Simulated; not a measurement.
# Si: a test of stability by relaxation, part 2 of 3

Aim: for Si, break the symmetry and see whether a relaxation comes back.

DFT LDA, scalar-relativistic, plane waves, PAW. The steps go on from the part before.

**6. Relaxation of the disturbed structure**

input.yaml, as its differences from that of step 4:

```diff
@@ -26 +26,6 @@
   eigenvalues: true
+relax:
+  adjacent_minimum: "off"
+  f_tol: 0.01
+  max_steps: 80
+  cell: { stress_tol: 0.1 }
```

The run is started by

```
> dft run input.yaml --threads 2 --pin off --max-ram 5120MiB --backend cpu --events-out ev --progress --plain --runs-dir out
```

What it wrote:

```text
Warning: RAYON_NUM_THREADS=2 ignored (pool sized by the plan → 2); use --threads N
Engine: dft, x86_64-unknown-linux-gnu
Pseudopotentials: kind: paw
Pseudopotential: Si, paw, valence charge 4, recommended cutoff 420 eV (normal), Si.paw
Functional definition: SPW92
  exchange = slater_x
  correlation = pw_c
Crystal: 8 atoms, lattice volume = 160.840 Å³
Basis set: ecut = 420 eV, 3123 PW (Γ)
Bands: 24, of which v1, the nominal top of the filled ones, is band 16 counted from 1 (15 counted from 0)
Symmetry: 1 space group operations
Space group: P1 (ITA 1), of the structure as read, at distance tolerance 5.4e-5 Å
k-points: 304 of 600 (time reversal used)
Non-local potential: Si, projectors of the file, l = 0: 2, l = 1: 2, l = 2: 2
PAW form: soft (Blöchl's): semilocal exchange-correlation on the pseudo side does not see the compensation charge
PAW frozen core: Si, regenerated for the run's functional, and the local potential with it (the file was generated under x = pbe(κ = 0.804, μ = 0.2195149727645171), c = pbe(β = 0.06672455060314922))
PAW one-centre angular grid: Si, 110 points (default); XC on 64 Gauss nodes
Initial density: superposition of atomic densities (neutral atoms: chi_scale 0, normalization atom), corrected by the library's trained network
Initial wavefunctions: pseudopotential atomic-orbital guess
Functional: x = slater, c = lda
SCF iter   1: F=—  HF=-4866.348690 eV  |F-HF|=—  |Δ(HF+E_count)|=         —  Δρ=3.77e-3  dr2=2.15e-2  ethr=1.77e-3  ⟨swp⟩=7.3  Hψ=44362  notcnv=0  defer=47
preconditioner: auto → Kerker (q_TF=auto, 2.085 Å⁻¹)  [metal: Δε(μ)=0.005 eV  Ē_g=7.692 eV  σ=0.030 eV  W_gap=0.10  n_scr=24 (ndim 8)  ℏωp=16.6 eV  f_vac=0.000  D(μ)=1.27/eV (n_scr^D=4)]
SCF iter   2: F=—  HF=-4866.345291 eV  |F-HF|=—  |Δ(HF+E_count)|=   3.40e-3  Δρ=2.17e-3  dr2=7.54e-3  ethr=6.72e-5  ⟨swp⟩=1.7  Hψ=11447  notcnv=0  defer=454
SCF iter   3: F=—  HF=-4866.343063 eV  |F-HF|=—  |Δ(HF+E_count)|=   2.23e-3  Δρ=2.33e-4  dr2=1.33e-4  ethr=2.36e-5  ⟨swp⟩=2.9  Hψ=11567  notcnv=0  defer=454
SCF iter   4: F=—  HF=-4866.343041 eV  |F-HF|=—  |Δ(HF+E_count)|=   2.14e-5  Δρ=8.49e-5  dr2=2.48e-5  ethr=4.16e-7  ⟨swp⟩=1.8  Hψ=9063  notcnv=0  defer=454
SCF iter   5: F=—  HF=-4866.343022 eV  |F-HF|=—  |Δ(HF+E_count)|=   1.88e-5  Δρ=2.25e-5  dr2=1.89e-6  ethr=7.76e-8  ⟨swp⟩=2.0  Hψ=10878  notcnv=0  defer=454
SCF iter   6: F=-4866.343022 eV  HF=-4866.343022 eV  |F-HF|=1.96e-8  |Δ(HF+E_count)|=   1.38e-7  Δρ=5.32e-6  dr2=8.04e-8  ethr=3.13e-10  ⟨swp⟩=8.7  Hψ=42337  notcnv=0
SCF 1 converged in 6 iterations: F = -4866.343022 eV  dr2 = 8.04e-8
relax step   1: F+E_penalty+E_count = -4866.34302232 eV  Δ(F+E_penalty+E_count) = +0.000e0 eV  max|allowed force component| = 2.739e0 eV/Å  Δτ_max = 0.0000 Å  P = +3.289 GPa  Ω = 160.840 Å³  (6 SCF iters, dr2 threshold 1.00e-7 eV, accepted)
Crystal: 8 atoms, lattice volume = 160.597 Å³
Basis set: ecut = 420 eV, 3119 PW (Γ)
Initial density: handed on by an earlier stage of this run
Initial wavefunctions: those handed on with the density
iter 1 solved again at ethr=2.86e-4 eV; its pass at ethr=3.10e-3 eV (dr2=9.16e-2 eV) is discarded
SCF iter   1: F=—  HF=-4867.854489 eV  |F-HF|=—  |Δ(HF+E_count)|=         —  Δρ=7.13e-3  dr2=9.17e-2  ethr=2.86e-4  ⟨swp⟩=2.0  Hψ=49632  notcnv=0
preconditioner: auto → Kerker (q_TF=auto, 2.085 Å⁻¹)  [metal: Δε(μ)=0.010 eV  Ē_g=7.772 eV  σ=0.030 eV  W_gap=0.18  n_scr=24 (ndim 8)  ℏωp=16.6 eV  f_vac=0.000  D(μ)=0.76/eV (n_scr^D=0)]
SCF iter   2: F=—  HF=-4867.832502 eV  |F-HF|=—  |Δ(HF+E_count)|=   2.20e-2  Δρ=4.05e-3  dr2=2.98e-2  ethr=2.86e-4  ⟨swp⟩=1.0  Hψ=7296  notcnv=0
SCF iter   3: F=—  HF=-4867.822775 eV  |F-HF|=—  |Δ(HF+E_count)|=   9.73e-3  Δρ=3.32e-4  dr2=2.45e-4  ethr=9.31e-5  ⟨swp⟩=3.1  Hψ=15340  notcnv=0
SCF iter   4: F=—  HF=-4867.822740 eV  |F-HF|=—  |Δ(HF+E_count)|=   3.48e-5  Δρ=9.10e-5  dr2=3.20e-5  ethr=7.65e-7  ⟨swp⟩=2.4  Hψ=11947  notcnv=0
SCF iter   5: F=—  HF=-4867.822735 eV  |F-HF|=—  |Δ(HF+E_count)|=   4.26e-6  Δρ=2.41e-5  dr2=2.41e-6  ethr=9.99e-8  ⟨swp⟩=2.1  Hψ=11824  notcnv=0
SCF iter   6: F=-4867.822735 eV  HF=-4867.822735 eV  |F-HF|=5.32e-8  |Δ(HF+E_count)|=   7.64e-8  Δρ=5.95e-6  dr2=1.13e-7  ethr=2.50e-9  ⟨swp⟩=6.1  Hψ=34900  notcnv=0
SCF 2 converged in 6 iterations: F = -4867.822735 eV  dr2 = 1.13e-7
relax step   2: F+E_penalty+E_count = -4867.82273537 eV  Δ(F+E_penalty+E_count) = -1.480e0 eV  max|allowed force component| = 9.115e-1 eV/Å  Δτ_max = 0.0507 Å  P = +1.255 GPa  Ω = 160.597 Å³  energy of the carried Pulay correction = +6.390e-5 eV  (6 SCF iters, dr2 threshold 8.00e-7 eV, accepted)
Crystal: 8 atoms, lattice volume = 161.037 Å³
Basis set: ecut = 420 eV, 3171 PW (Γ)
iter 1 solved again at ethr=1.54e-4 eV; its pass at ethr=3.10e-3 eV (dr2=4.92e-2 eV) is discarded
SCF iter   1: F=—  HF=-4868.451816 eV  |F-HF|=—  |Δ(HF+E_count)|=         —  Δρ=5.49e-3  dr2=5.15e-2  ethr=1.54e-4  ⟨swp⟩=2.3  Hψ=50144  notcnv=0
preconditioner: auto → Kerker (q_TF=auto, 2.084 Å⁻¹)  [metal: Δε(μ)=0.011 eV  Ē_g=7.830 eV  σ=0.030 eV  W_gap=0.20  n_scr=26 (ndim 8)  ℏωp=16.6 eV  f_vac=0.000  D(μ)=0.97/eV (n_scr^D=4)]
SCF iter   2: F=—  HF=-4868.440456 eV  |F-HF|=—  |Δ(HF+E_count)|=   1.14e-2  Δρ=3.20e-3  dr2=1.80e-2  ethr=1.54e-4  ⟨swp⟩=1.0  Hψ=7296  notcnv=0
SCF iter   3: F=—  HF=-4868.434959 eV  |F-HF|=—  |Δ(HF+E_count)|=   5.50e-3  Δρ=2.96e-4  dr2=1.61e-4  ethr=5.63e-5  ⟨swp⟩=2.7  Hψ=14207  notcnv=0
SCF iter   4: F=—  HF=-4868.434929 eV  |F-HF|=—  |Δ(HF+E_count)|=   3.05e-5  Δρ=8.55e-5  dr2=2.24e-5  ethr=5.02e-7  ⟨swp⟩=2.0  Hψ=11930  notcnv=0
SCF iter   5: F=—  HF=-4868.434923 eV  |F-HF|=—  |Δ(HF+E_count)|=   5.65e-6  Δρ=1.78e-5  dr2=1.66e-6  ethr=7.01e-8  ⟨swp⟩=2.5  Hψ=12447  notcnv=0
SCF iter   6: F=-4868.434923 eV  HF=-4868.434923 eV  |F-HF|=2.83e-8  |Δ(HF+E_count)|=   1.37e-7  Δρ=3.52e-6  dr2=6.13e-8  ethr=2.50e-9  ⟨swp⟩=6.1  Hψ=34524  notcnv=0
SCF 3 converged in 6 iterations: F = -4868.434923 eV  dr2 = 6.13e-8
relax step   3: F+E_penalty+E_count = -4868.43492287 eV  Δ(F+E_penalty+E_count) = -6.122e-1 eV  max|allowed force component| = 2.060e-1 eV/Å  Δτ_max = 0.0191 Å  P = +1.048 GPa  Ω = 161.037 Å³  energy of the carried Pulay correction = -5.154e-5 eV  (6 SCF iters, dr2 threshold 8.00e-7 eV, accepted)
Crystal: 8 atoms, lattice volume = 163.975 Å³
Basis set: ecut = 420 eV, 3193 PW (Γ)
iter 1 solved again at ethr=9.86e-5 eV; its pass at ethr=3.10e-3 eV (dr2=3.16e-2 eV) is discarded
SCF iter   1: F=—  HF=-4868.591029 eV  |F-HF|=—  |Δ(HF+E_count)|=         —  Δρ=4.24e-3  dr2=3.22e-2  ethr=9.86e-5  ⟨swp⟩=2.5  Hψ=49252  notcnv=0
preconditioner: auto → Resta (q_TF=auto, 2.078 Å⁻¹)  ε∞=5.4  [insulator: Δε(μ)=0.148 eV  Ē_g=7.780 eV  σ=0.030 eV  W_gap=1.00  n_scr=26 (ndim 8)  ℏωp=16.4 eV  f_vac=0.000  D(μ)=0.00/eV (n_scr^D=0)  ε∞_Penn≈5.4]
SCF iter   2: F=—  HF=-4868.583340 eV  |F-HF|=—  |Δ(HF+E_count)|=   7.69e-3  Δρ=2.33e-3  dr2=9.38e-3  ethr=9.86e-5  ⟨swp⟩=1.0  Hψ=7299  notcnv=0
SCF iter   3: F=—  HF=-4868.580775 eV  |F-HF|=—  |Δ(HF+E_count)|=   2.56e-3  Δρ=2.21e-4  dr2=7.84e-5  ethr=2.93e-5  ⟨swp⟩=2.6  Hψ=13633  notcnv=0
SCF iter   4: F=—  HF=-4868.580748 eV  |F-HF|=—  |Δ(HF+E_count)|=   2.69e-5  Δρ=5.02e-5  dr2=8.13e-6  ethr=2.45e-7  ⟨swp⟩=2.0  Hψ=12092  notcnv=0
SCF iter   5: F=-4868.580747 eV  HF=-4868.580747 eV  |F-HF|=2.40e-7  |Δ(HF+E_count)|=   8.69e-7  Δρ=1.45e-5  dr2=6.03e-7  ethr=2.50e-9  ⟨swp⟩=4.9  Hψ=38529  notcnv=0
SCF 4 converged in 5 iterations: F = -4868.580747 eV  dr2 = 6.03e-7
relax step   4: F+E_penalty+E_count = -4868.58074667 eV  Δ(F+E_penalty+E_count) = -1.458e-1 eV  max|allowed force component| = 9.315e-2 eV/Å  Δτ_max = 0.0357 Å  P = -0.381 GPa  Ω = 163.975 Å³  energy of the carried Pulay correction = -8.135e-4 eV  (5 SCF iters, dr2 threshold 8.00e-7 eV, accepted)
Crystal: 8 atoms, lattice volume = 163.435 Å³
Basis set: ecut = 420 eV, 3179 PW (Γ)
iter 1 solved again at ethr=1.37e-6 eV; its pass at ethr=3.10e-3 eV (dr2=4.39e-4 eV) is discarded
SCF iter   1: F=—  HF=-4868.583191 eV  |F-HF|=—  |Δ(HF+E_count)|=         —  Δρ=5.31e-4  dr2=5.13e-4  ethr=1.37e-6  ⟨swp⟩=2.8  Hψ=45574  notcnv=0
preconditioner: auto → Resta (q_TF=auto, 2.079 Å⁻¹)  ε∞=5.4  [insulator: Δε(μ)=0.105 eV  Ē_g=7.800 eV  σ=0.030 eV  W_gap=0.99  n_scr=26 (ndim 8)  ℏωp=16.4 eV  f_vac=0.000  D(μ)=0.01/eV (n_scr^D=0)  ε∞_Penn≈5.4]
SCF iter   2: F=—  HF=-4868.583067 eV  |F-HF|=—  |Δ(HF+E_count)|=   1.24e-4  Δρ=2.82e-4  dr2=1.37e-4  ethr=1.37e-6  ⟨swp⟩=1.4  Hψ=8443  notcnv=0
SCF iter   3: F=—  HF=-4868.583025 eV  |F-HF|=—  |Δ(HF+E_count)|=   4.16e-5  Δρ=3.27e-5  dr2=2.42e-6  ethr=4.27e-7  ⟨swp⟩=2.6  Hψ=12291  notcnv=0
SCF iter   4: F=-4868.583025 eV  HF=-4868.583025 eV  |F-HF|=9.95e-9  |Δ(HF+E_count)|=   2.22e-7  Δρ=7.20e-6  dr2=1.56e-7  ethr=2.50e-9  ⟨swp⟩=6.1  Hψ=34617  notcnv=0
SCF 5 converged in 4 iterations: F = -4868.583025 eV  dr2 = 1.56e-7
relax step   5: F+E_penalty+E_count = -4868.58302507 eV  Δ(F+E_penalty+E_count) = -2.278e-3 eV  max|allowed force component| = 2.707e-2 eV/Å  Δτ_max = 0.0076 Å  P = -0.006 GPa  Ω = 163.435 Å³  energy of the carried Pulay correction = -6.746e-4 eV  (4 SCF iters, dr2 threshold 8.00e-7 eV, accepted)
Crystal: 8 atoms, lattice volume = 163.393 Å³
iter 1 solved again at ethr=7.90e-8 eV; its pass at ethr=3.10e-3 eV (dr2=2.53e-5 eV) is discarded
SCF iter   1: F=—  HF=-4868.583213 eV  |F-HF|=—  |Δ(HF+E_count)|=         —  Δρ=1.43e-4  dr2=2.83e-5  ethr=7.90e-8  ⟨swp⟩=3.0  Hψ=45754  notcnv=0
preconditioner: auto → Resta (q_TF=auto, 2.079 Å⁻¹)  ε∞=5.4  [insulator: Δε(μ)=0.117 eV  Ē_g=7.799 eV  σ=0.030 eV  W_gap=0.99  n_scr=26 (ndim 8)  ℏωp=16.4 eV  f_vac=0.000  D(μ)=0.00/eV (n_scr^D=0)  ε∞_Penn≈5.4]
SCF iter   2: F=—  HF=-4868.583208 eV  |F-HF|=—  |Δ(HF+E_count)|=   5.00e-6  Δρ=8.00e-5  dr2=8.99e-6  ethr=7.90e-8  ⟨swp⟩=1.0  Hψ=7296  notcnv=0
SCF iter   3: F=—  HF=-4868.583206 eV  |F-HF|=—  |Δ(HF+E_count)|=   2.05e-6  Δρ=6.88e-6  dr2=1.10e-7  ethr=2.81e-8  ⟨swp⟩=2.0  Hψ=12022  notcnv=0
SCF iter   4: F=-4868.583206 eV  HF=-4868.583206 eV  |F-HF|=1.29e-9  |Δ(HF+E_count)|=   7.31e-9  Δρ=1.98e-6  dr2=1.17e-8  ethr=1.43e-10  ⟨swp⟩=5.4  Hψ=29296  notcnv=0
SCF 6 converged in 4 iterations: F = -4868.583206 eV  dr2 = 1.17e-8
relax step   6: F+E_penalty+E_count = -4868.58320602 eV  Δ(F+E_penalty+E_count) = -1.810e-4 eV  max|allowed force component| = 4.983e-3 eV/Å  Δτ_max = 0.0021 Å  P = -0.002 GPa  Ω = 163.393 Å³  energy of the carried Pulay correction = -6.636e-4 eV  (4 SCF iters, dr2 threshold 4.58e-8 eV, accepted)
Initial wavefunctions: pseudopotential atomic-orbital guess (no wavefunctions were taken with the density)
iter 1 solved again at ethr=1.52e-7 eV; its pass at ethr=3.10e-3 eV (dr2=4.86e-5 eV) is discarded
SCF iter   1: F=—  HF=-4868.595573 eV  |F-HF|=—  |Δ(HF+E_count)|=         —  Δρ=2.16e-4  dr2=7.10e-6  ethr=1.52e-7  ⟨swp⟩=3.0  Hψ=66003  notcnv=0
preconditioner: auto → Resta (q_TF=auto, 2.079 Å⁻¹)  ε∞=5.4  [insulator: Δε(μ)=0.118 eV  Ē_g=7.799 eV  σ=0.030 eV  W_gap=0.99  n_scr=26 (ndim 8)  ℏωp=16.4 eV  f_vac=0.000  D(μ)=0.00/eV (n_scr^D=0)  ε∞_Penn≈5.4]
SCF iter   2: F=—  HF=-4868.595595 eV  |F-HF|=—  |Δ(HF+E_count)|=   2.13e-5  Δρ=1.12e-4  dr2=1.95e-6  ethr=2.22e-8  ⟨swp⟩=1.0  Hψ=7296  notcnv=0
SCF iter   3: F=—  HF=-4868.595579 eV  |F-HF|=—  |Δ(HF+E_count)|=   1.55e-5  Δρ=1.46e-6  dr2=2.05e-9  ethr=6.10e-9  ⟨swp⟩=2.0  Hψ=12126  notcnv=0
SCF iter   4: F=-4868.595579 eV  HF=-4868.595579 eV  |F-HF|=2.09e-11  |Δ(HF+E_count)|=  3.31e-10  Δρ=3.11e-7  dr2=2.00e-10  ethr=1.00e-12  ⟨swp⟩=6.2  Hψ=30528  notcnv=0
SCF 7 converged in 4 iterations: F = -4868.595579 eV  dr2 = 2.00e-10
relax step   7: F+E_penalty+E_count = -4868.59557923 eV  Δ(F+E_penalty+E_count) = -1.237e-2 eV  max|allowed force component| = 5.074e-3 eV/Å  Δτ_max = 0.0000 Å  P = +0.080 GPa  Ω = 163.393 Å³  stress off target by 1.75e-1 GPa  SCF on the basis re-selected at this cell (its energy is not comparable with the rows above)  (4 SCF iters)
basis re-selected at this cell: Δ(F+E_penalty+E_count) = -1.237e-2 eV, ΔP = +0.082 GPa vs the last step (what re-selecting the basis moved, of the pressure what is left beyond the Pulay correction that the steps carried, after the strain that the cell walked since its last selection, with what the two solves' SCF thresholds leave and, on support functions, any second-order correction that the steps lacked; it is no measure of the basis error at this ecutwfc). The dense FFT grid was sized anew with the basis: this SCF ran on 48×48×45 points, the steps before it on 48×45×40, so part of this shift can come from that change (see relax.cell in the input reference). This SCF's stress stands 1.75e-1 GPa from its target on what of the cell is left free (relax.cell.stress_tol is 1.00e-1 GPa) and its largest allowed force component is 5.07e-3 eV/Å (relax.f_tol is 1.00e-2 eV/Å): not within both, so this SCF does not close the relaxation
Crystal: 8 atoms, lattice volume = 163.539 Å³
iter 1 solved again at ethr=7.51e-8 eV; its pass at ethr=3.10e-3 eV (dr2=2.40e-5 eV) is discarded
SCF iter   1: F=—  HF=-4868.595696 eV  |F-HF|=—  |Δ(HF+E_count)|=         —  Δρ=1.30e-4  dr2=2.98e-5  ethr=7.51e-8  ⟨swp⟩=2.5  Hψ=44074  notcnv=0
preconditioner: auto → Resta (q_TF=auto, 2.079 Å⁻¹)  ε∞=5.4  [insulator: Δε(μ)=0.129 eV  Ē_g=7.795 eV  σ=0.030 eV  W_gap=1.00  n_scr=26 (ndim 8)  ℏωp=16.4 eV  f_vac=0.000  D(μ)=0.00/eV (n_scr^D=0)  ε∞_Penn≈5.4]
SCF iter   2: F=—  HF=-4868.595689 eV  |F-HF|=—  |Δ(HF+E_count)|=   6.38e-6  Δρ=7.15e-5  dr2=8.65e-6  ethr=7.51e-8  ⟨swp⟩=1.0  Hψ=7309  notcnv=0
SCF iter   3: F=—  HF=-4868.595687 eV  |F-HF|=—  |Δ(HF+E_count)|=   2.31e-6  Δρ=6.90e-6  dr2=1.06e-7  ethr=2.70e-8  ⟨swp⟩=2.5  Hψ=12324  notcnv=0
SCF iter   4: F=-4868.595687 eV  HF=-4868.595687 eV  |F-HF|=9.46e-11  |Δ(HF+E_count)|=   1.55e-9  Δρ=1.83e-6  dr2=8.99e-9  ethr=2.39e-10  ⟨swp⟩=5.3  Hψ=28650  notcnv=0
SCF 8 converged in 4 iterations: F = -4868.595687 eV  dr2 = 8.99e-9
relax step   8: F+E_penalty+E_count = -4868.59568700 eV  Δ(F+E_penalty+E_count) = -1.078e-4 eV  max|allowed force component| = 2.917e-3 eV/Å  Δτ_max = 0.0012 Å  P = +0.009 GPa  Ω = 163.539 Å³  energy of the carried Pulay correction = -3.700e-5 eV  (4 SCF iters, dr2 threshold 7.65e-8 eV, accepted)
iter 1 solved again at ethr=1.33e-7 eV; its pass at ethr=3.10e-3 eV (dr2=4.26e-5 eV) is discarded
SCF iter   1: F=—  HF=-4868.595749 eV  |F-HF|=—  |Δ(HF+E_count)|=         —  Δρ=2.49e-6  dr2=1.01e-8  ethr=1.33e-7  ⟨swp⟩=3.1  Hψ=65963  notcnv=0
eigensolver tolerance schedule: the retry pair's looser diagonalisation over-reported the residual by 4210.18 of it (diagonalisation noise at 0.22 of the residual, at the tolerance the schedule requests for it); recorded, not acted on — ethr = c·dr2/N_el stays at c = 1.0e-1
preconditioner: auto → Resta (q_TF=auto, 2.079 Å⁻¹)  ε∞=5.4  [insulator: Δε(μ)=0.129 eV  Ē_g=7.796 eV  σ=0.030 eV  W_gap=1.00  n_scr=26 (ndim 8)  ℏωp=16.4 eV  f_vac=0.000  D(μ)=0.00/eV (n_scr^D=0)  ε∞_Penn≈5.4]
SCF iter   2: F=—  HF=-4868.595723 eV  |F-HF|=—  |Δ(HF+E_count)|=   2.61e-5  Δρ=1.43e-6  dr2=3.36e-9  ethr=3.16e-11  ⟨swp⟩=3.1  Hψ=15871  notcnv=0
SCF iter   3: F=-4868.595723 eV  HF=-4868.595723 eV  |F-HF|=9.09e-12  |Δ(HF+E_count)|=   1.71e-9  Δρ=2.61e-7  dr2=2.42e-10  ethr=1.00e-12  ⟨swp⟩=4.1  Hψ=33563  notcnv=0
SCF 9 converged in 3 iterations: F = -4868.595723 eV  dr2 = 2.42e-10
relax step   9: F+E_penalty+E_count = -4868.59572326 eV  Δ(F+E_penalty+E_count) = -3.626e-5 eV  max|allowed force component| = 2.926e-3 eV/Å  Δτ_max = 0.0000 Å  P = +0.008 GPa  Ω = 163.539 Å³  stress off target by 2.16e-2 GPa  SCF on the basis re-selected at this cell (its energy is not comparable with the rows above)  (3 SCF iters)
basis re-selected at this cell: Δ(F+E_penalty+E_count) = -3.626e-5 eV, ΔP = -0.000 GPa vs the last step (what re-selecting the basis moved, of the pressure what is left beyond the Pulay correction that the steps carried, after the strain that the cell walked since its last selection, with what the two solves' SCF thresholds leave and, on support functions, any second-order correction that the steps lacked; it is no measure of the basis error at this ecutwfc). This SCF's stress stands 2.16e-2 GPa from its target on what of the cell is left free (relax.cell.stress_tol is 1.00e-1 GPa) and its largest allowed force component is 2.93e-3 eV/Å (relax.f_tol is 1.00e-2 eV/Å): within both
SCF converged after 3 iterations
Free energy (F): -4868.595723 eV
Harris-Foulkes:  -4868.595723 eV  (|F-HF|=9.09e-12)
Internal energy: -4868.595723 eV  (E = F + TS)
E sigma→0 (E₀):  -4868.595723 eV
Entropy (-TS):   -0.000001 eV (-0.000 meV/atom)
Fermi energy:    6.101992 eV
--- Per-component energies (eV) ---
  E_band       = 23.051881
  E_kinetic    = 325.619020
  E_local      = -286.664436  (includes V_loc(G=0)·N_el)
  E_nonlocal   = 216.969245
  E_hartree    = 84.128616
  E_xc         = -439.205971
  E_vxc        = -377.978525  (∫ρ·V_xc dr)
  E_paw        = -3889.296408  (= ΣΔE_a)
  E_vpaw       = -23.150897  (= ΣTr[D̂ρ^β])
  E_aug_tail   = 0.000045  (compensation charges beyond the density's cutoff)
  E_ewald      = -880.820479
  E_core_change = 0.674646  (= ΣΔE_core)
  E_smearing   = -0.000001  (= −TS)
  E_closure    = -0.000000  (closes the sum)
  Σ components = -4868.595723   (vs F -4868.595723, Δ=0.00e0)
--- Forces (eV/Å), atoms counted from 1 ---
  atom   1  Si    -0.00049212     0.00035760    -0.00013373
  atom   2  Si     0.00046129    -0.00056389     0.00009586
  atom   3  Si     0.00281075    -0.00003619     0.00039887
  atom   4  Si    -0.00292577    -0.00011813    -0.00069711
  atom   5  Si    -0.00058121    -0.00034119    -0.00012113
  atom   6  Si     0.00055808     0.00145456     0.00031955
  atom   7  Si    -0.00130153    -0.00087816     0.00097978
  atom   8  Si     0.00147080     0.00012539    -0.00084198
  max |Σ_I F_I| component: 2.74e-7 eV/Å
--- Stress (GPa, compression-positive) ---
        0.004114       0.006246      -0.001085
        0.006246       0.019364       0.001385
       -0.001085       0.001385       0.001989
  P = ⅓ Tr σ = 0.0085 GPa (0.085 kbar)
--- Band table (eV; the first three rows and the last of 304) ---
  k-point 0: bands = ["-6.3015", "-4.0045", "-3.8070", "-3.2249", "-1.3447", "-0.8131", "0.6563", "1.4016", "2.4717", "3.1815", "3.7088", "4.8485", "5.1447", "5.2599", "5.6591", "6.0374", "6.4538", "7.4289", "7.6420", "7.9449", "8.2176", "8.4663", "9.0628", "9.0745"]
  k-point 1: bands = ["-6.2152", "-4.2685", "-3.9389", "-2.9871", "-1.4317", "-0.6309", "1.0072", "1.0316", "3.0701", "3.2455", "3.7531", "4.4647", "4.8620", "4.9739", "5.4931", "5.6757", "6.5347", "7.4473", "7.7811", "8.0958", "8.5093", "8.5528", "9.0462", "9.1939"]
  k-point 2: bands = ["-5.9637", "-4.9127", "-3.7632", "-3.0080", "-1.3401", "-0.5562", "1.0202", "1.8536", "3.3777", "3.4193", "3.8322", "3.9210", "4.0804", "4.6723", "5.1546", "5.3558", "6.7115", "7.4640", "7.8241", "8.2152", "8.3434", "8.8924", "9.2077", "9.2485"]
  k-point 303: bands = ["-5.4836", "-5.0876", "-4.3207", "-3.7778", "0.2059", "0.5167", "1.3057", "1.8050", "2.3684", "3.0584", "3.4514", "3.6658", "3.8680", "4.4707", "4.8641", "5.2369", "6.1666", "7.2172", "7.2728", "8.1902", "8.9634", "9.0725", "9.2092", "9.4100"]
--- Relaxed structure (7 steps of the walk, 7 accepted, 2 SCFs on fresh bases) ---
  F+E_penalty+E_count = -4868.59572326 eV   max|allowed force component| = 2.926e-3 eV/Å   (the final SCF, on the basis selected at the relaxed cell)
  cell:  # Å, volume = 163.5392 Å³
    - [6.85903782805633, -1.9085681193058481, 0.0014733851299770784]
    - [6.85871482851519, 1.9077129495343472, 0.0013932289275604831]
    - [-0.7395919126297663, -6.656673443050654e-5, 6.247665328928544]
  atoms:
    - { symbol: Si, position: [0.055219770940331335, 0.055251349782572116, 0.8732957032093326] }
    - { symbol: Si, position: [0.9446569870936592, 0.9448748534868372, 0.12671919736685314] }
    - { symbol: Si, position: [0.558948117525345, 0.5589993368267896, 0.6532502407380122] }
    - { symbol: Si, position: [0.4409092583645821, 0.4411404770598715, 0.3467675600572305] }
    - { symbol: Si, position: [0.21272226450351947, 0.21223815567325446, 0.0571045505657493] }
    - { symbol: Si, position: [0.7877544725498624, 0.7872971853116267, 0.9428769449722824] }
    - { symbol: Si, position: [0.7269520298902228, 0.7271530667789842, 0.5856990171608613] }
    - { symbol: Si, position: [0.2728370991324772, 0.273045575180064, 0.41428678592967794] }
```

Wall time 3.8 min (2 threads of Intel Xeon 6975P-C (Granite Rapids), shared host); peak memory 1.2 GiB.

Step by step:

```
step  E - E(step 1) (eV/cell)  largest force component (eV/Å)  pressure (GPa)  volume (Å³)
   1                   0.0000                          2.7392            3.29       160.84
   2                  -1.4797                          0.9115            1.25       160.60
   3                  -2.0919                          0.2060            1.05       161.04
   4                  -2.2377                          0.0931           -0.38       163.97
   5                  -2.2400                          0.0271           -0.01       163.44
   6                  -2.2402                          0.0050            0.00       163.39
   7                  -2.2526                          0.0051            0.08       163.39
   8                  -2.2527                          0.0029            0.01       163.54
   9                  -2.2527                          0.0029            0.01       163.54
```

Step 1 is the start. Steps 7, 9 each repeat the geometry before them on a plane-wave basis chosen anew, so the energy can jump there without any move.

|  | before | after | change |
| --- | --- | --- | --- |
| a (Å) | 6.987 | 7.120 | +1.9 % |
| b (Å) | 6.466 | 7.119 | +10.1 % |
| c (Å) | 5.940 | 6.291 | +5.9 % |
| α (°) | 94.35 | 96.49 | +2.3 % |
| β (°) | 92.30 | 96.49 | +4.5 % |
| γ (°) | 36.98 | 31.09 | -15.9 % |
| volume (Å³/atom) | 20.11 | 20.44 | +1.7 % |
| shortest distance (Å) | 2.121 | 2.302 | +8.5 % |
| space group (0.01 Å) | P1 | C2/m | changed |

(Continued in part 3 of 3.)
